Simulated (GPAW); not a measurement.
Crystal: AlFe3B.

```
CELL_PARAMETERS angstrom
3.82232 0.00000 0.00000
0.00000 3.82232 0.00000
0.00000 0.00000 3.82232
ATOMIC_POSITIONS crystal
Fe 0.00000 0.00000 0.50000
Fe 0.00000 0.50000 0.00000
Fe 0.50000 0.00000 0.00000
Al 0.50000 0.50000 0.50000
B 0.00000 0.00000 0.00000
```

The cell comes from a database or a generator and needn't be the stable form of this composition.

```yaml
Program: GPAW 26.7.0
Task: relaxation of cell and atoms
Functional: PBEsol
Dispersion: D3
Potentials_or_basis: PAW data sets generated in the run's folder for this functional
Cutoff: 800 eV
Basis: pw
k_mesh: 6 × 6 × 6
Occupations: fermi-dirac, width 0.05 eV
Spin: collinear spin, ferromagnetic start
Starting_moments: "[3.0, 3.0, 3.0, 0.0, 0.0] μB"
```

At the start: pressure -9.3 GPa; volume 11.17 Å³/atom.

Question: How do energy, volume and symmetry change on relaxing?

Answer: Over 4 steps the energy falls by 14.1 meV/atom and the volume is 10.65 Å³/atom (-4.7 %); space group Pm-3m (No. 221, to 0.05 Å); moment 4.01 μB per cell.

The path:
| step | energy change (eV) | largest force (eV/Å) | pressure (GPa) | volume (Å³) |
| --- | --- | --- | --- | --- |
| 1 | 0.0000 | 0.0000 | -9.26 | 55.84 |
| 2 | -0.0159 | 0.0000 | -8.29 | 55.54 |
| 3 | -0.0694 | 0.0000 | 0.51 | 53.09 |
| 4 | -0.0704 | 0.0000 | -0.02 | 53.23 |

Final structure:
```yaml
crystal:
  lattice:
    - [3.76164, 0.00000, 0.00000]
    - [0.00000, 3.76164, 0.00000]
    - [0.00000, 0.00000, 3.76164]
  atoms:
    - { symbol: Fe, position: [0.00000, 0.00000, 0.50000] }
    - { symbol: Fe, position: [0.00000, 0.50000, 0.00000] }
    - { symbol: Fe, position: [0.50000, 0.00000, 0.00000] }
    - { symbol: Al, position: [0.50000, 0.50000, 0.50000] }
    - { symbol: B, position: [0.00000, 0.00000, 0.00000] }
```

Caveat: each step starts from the last one's moments, so a moment once lost doesn't come back; the real-space grid changes only in steps as the cell moves; pairwise dispersion overbinds metals, which lowers pressure and volume.

Cost: the PBEsol+D3 cell relaxation behind this (5 atoms in its input) took 4.7 min of wall time on one thread of Intel Xeon Platinum 8259CL (Skylake/Cascade Lake). The host was shared with other jobs, which can slow a run.
